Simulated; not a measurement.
# CdAu: a relaxation

The task is a relaxation on CdAu. The structure is shown as the input types it.

Program: an electronic-structure code. Level of theory: DFT, r2SCAN, all-electron LAPW, scalar-relativistic. These are calculated values, not measurements.

### Step 1. The calculation

input.yaml

```yaml
crystal:
  lattice:
    - [3.36095728, 0.0, 0.0]
    - [0.0, 3.36095728, 0.0]
    - [0.0, 0.0, 3.36095728]
  atoms:
    - { symbol: Xx, position: [0.0, 0.0, 0.0] }
    - { symbol: Au, position: [0.5, 0.5, 0.5] }
kpoints:
  mp_grid: { grid: [10, 10, 10] }
scf:
  occupations: { method: fermi_dirac, width: 0.05 }
  max_iter: 80
hamiltonian:
  xc: r2scan
  pseudopotentials: { kind: all_electron, lapw: { basis_error: 0.001 } }
output:
  forces: true
  stress: true
relax:
  f_tol: 0.005
  max_steps: 80
  cell: {}
```

Run with:

```sh
> dft run input.yaml --threads 1 --pin off --max-ram 2048MiB --backend cpu --events-out ev --progress --plain --runs-dir out
```

The program printed:

```text
Error: YAML parse error: error: line 7 column 17: `Xx` is not an element symbol (H … Og, case-exact)
 --> <input>:7:17
  |
5 |     - [0.0, 0.0, 3.36095728]
6 |   atoms:
7 |     - { symbol: Xx, position: [0.0, 0.0, 0.0] }
  |                 ^ `Xx` is not an element symbol (H … Og, case-exact)
8 |     - { symbol: Au, position: [0.5, 0.5, 0.5] }
9 | kpoints:
  |
```

Wall time 0.02 s (1 thread of Intel Xeon 6975P-C (Granite Rapids), shared host); peak memory 0.024 GiB.

### Step 2. What went wrong

Nothing was computed: the input was turned down at the start. It says: «line 7 column 17: `Xx` is not an element symbol (H … Og, case-exact)»

One of the atoms is labelled with something that isn't a chemical symbol in the accepted spelling.

Fix: mend the symbol.

### Step 3. Again, with the input mended

Besides the cure, the input differs in scf.max_iter.

input.yaml: that of step 1 with these lines changed.

```diff
@@ -6,3 +6,3 @@
   atoms:
-    - { symbol: Xx, position: [0.0, 0.0, 0.0] }
+    - { symbol: Cd, position: [0.0, 0.0, 0.0] }
     - { symbol: Au, position: [0.5, 0.5, 0.5] }
@@ -12,3 +12,2 @@
   occupations: { method: fermi_dirac, width: 0.05 }
-  max_iter: 80
 hamiltonian:
```

Run with:

```sh
> dft run input.yaml --threads 1 --pin off --max-ram 2048MiB --backend cpu --events-out ev --progress --plain --runs-dir out
```

From the output:

```text
[...]
Basis set: ecut = 257.2440262838251 eV, 365 PW (Γ), exchange–correlation at level 3
[...]
k-points: 56 of 1000
[...]
SCF iter   1: F=—  HF=-669542.708926 eV  |F-HF|=—  |Δ(HF+E_count)|=         —  Δρ=1.78e-2  dr2=9.54e-2  dr2_τ=1.67e0  ethr=1.51e-4  ⟨swp⟩=3.0  Hψ=13991  notcnv=0
preconditioner: auto → Kerker (q_TF=auto, 2.969 Å⁻¹)  [metal: Δε(μ)=0.099 eV  Ē_g=14.825 eV  σ=0.050 eV  W_gap=0.46  n_scr=18 (ndim 8)  ℏωp=28.9 eV  f_vac=0.000  D(μ)=0.54/eV (n_scr^D=0)]
SCF iter   2: F=—  HF=-669542.630091 eV  |F-HF|=—  |Δ(HF+E_count)|=   7.88e-2  Δρ=1.07e-2  dr2=7.60e-2  dr2_τ=3.74e-1  ethr=1.51e-4  ⟨swp⟩=2.0  Hψ=6492  notcnv=0
[...]
relax step   1: F+E_penalty+E_count = -669542.65329679 eV  Δ(F+E_penalty+E_count) = +0.000e0 eV  max|allowed force component| = 1.118e-30 eV/Å  Δτ_max = 0.0000 Å  P = -0.894 GPa  Ω = 37.965 Å³  (11 SCF iters, accepted)
[...]
Basis set: ecut = 260.59426942900797 eV, 365 PW (Γ), exchange–correlation at level 3
[...]
relax step   2: F+E_penalty+E_count = -669542.65275890 eV  Δ(F+E_penalty+E_count) = +5.379e-4 eV  max|allowed force component| = 5.259e-31 eV/Å  Δτ_max = 0.0000 Å  P = +1.174 GPa  Ω = 37.236 Å³  (8 SCF iters, rejected (line search))
[...]
Basis set: ecut = 258.6950625253488 eV, 365 PW (Γ), exchange–correlation at level 3
[...]
relax step   3: F+E_penalty+E_count = -669542.65421734 eV  Δ(F+E_penalty+E_count) = -9.205e-4 eV  max|allowed force component| = 1.183e-30 eV/Å  Δτ_max = 0.0000 Å  P = -0.023 GPa  Ω = 37.647 Å³  (7 SCF iters, accepted)
[...]
SCF iter   1: F=—  HF=-669542.654223 eV  |F-HF|=—  |Δ(HF+E_count)|=         —  Δρ=3.45e-6  dr2=4.57e-9  dr2_τ=3.60e-8  ethr=1.12e-11 (applied; sched 5.90e-12)  ⟨swp⟩=7.5  Hψ=15322  notcnv=0  reapply=24
SCF iter   2: F=-669542.654218 eV  HF=-669542.654218 eV  |F-HF|=4.77e-9  |Δ(HF+E_count)|=   4.14e-6  Δρ=2.49e-6  dr2=1.81e-9  dr2_τ=9.85e-9  ethr=8.94e-12 (applied; sched 5.90e-12)  ⟨swp⟩=3.5  Hψ=7039  notcnv=0
[...]
relax step   4: F+E_penalty+E_count = -669542.65421847 eV  Δ(F+E_penalty+E_count) = -1.132e-6 eV  max|allowed force component| = 7.889e-31 eV/Å  Δτ_max = 0.0000 Å  P = -0.023 GPa  Ω = 37.647 Å³  stress off target by 2.28e-2 GPa  SCF on the basis re-selected at
[...]
SCF converged after 2 iterations
Free energy (F): -669542.654218 eV
[...]
E sigma→0 (E₀):  -669542.651719 eV
[...]
Fermi energy:    20.499992 eV
[...]
  P = ⅓ Tr σ = -0.0228 GPa (-0.228 kbar)
--- Relaxed structure (3 steps of the walk, 2 accepted, 1 SCFs on fresh bases) ---
[...]
```

Wall time 40 s (1 thread of Intel Xeon 6975P-C (Granite Rapids), shared host); peak memory 0.54 GiB.

### Step 4. Outcome

| quantity | value |
| --- | --- |
| first try | refused |
| cause | no such element symbol |
| second try | converged |
| total energy | -669542.6542 eV |
| pressure | -0.02 GPa |
| gap on the mesh | none (metal on this mesh) |
| largest force | 0.000 eV/Å |

The mended input goes through.
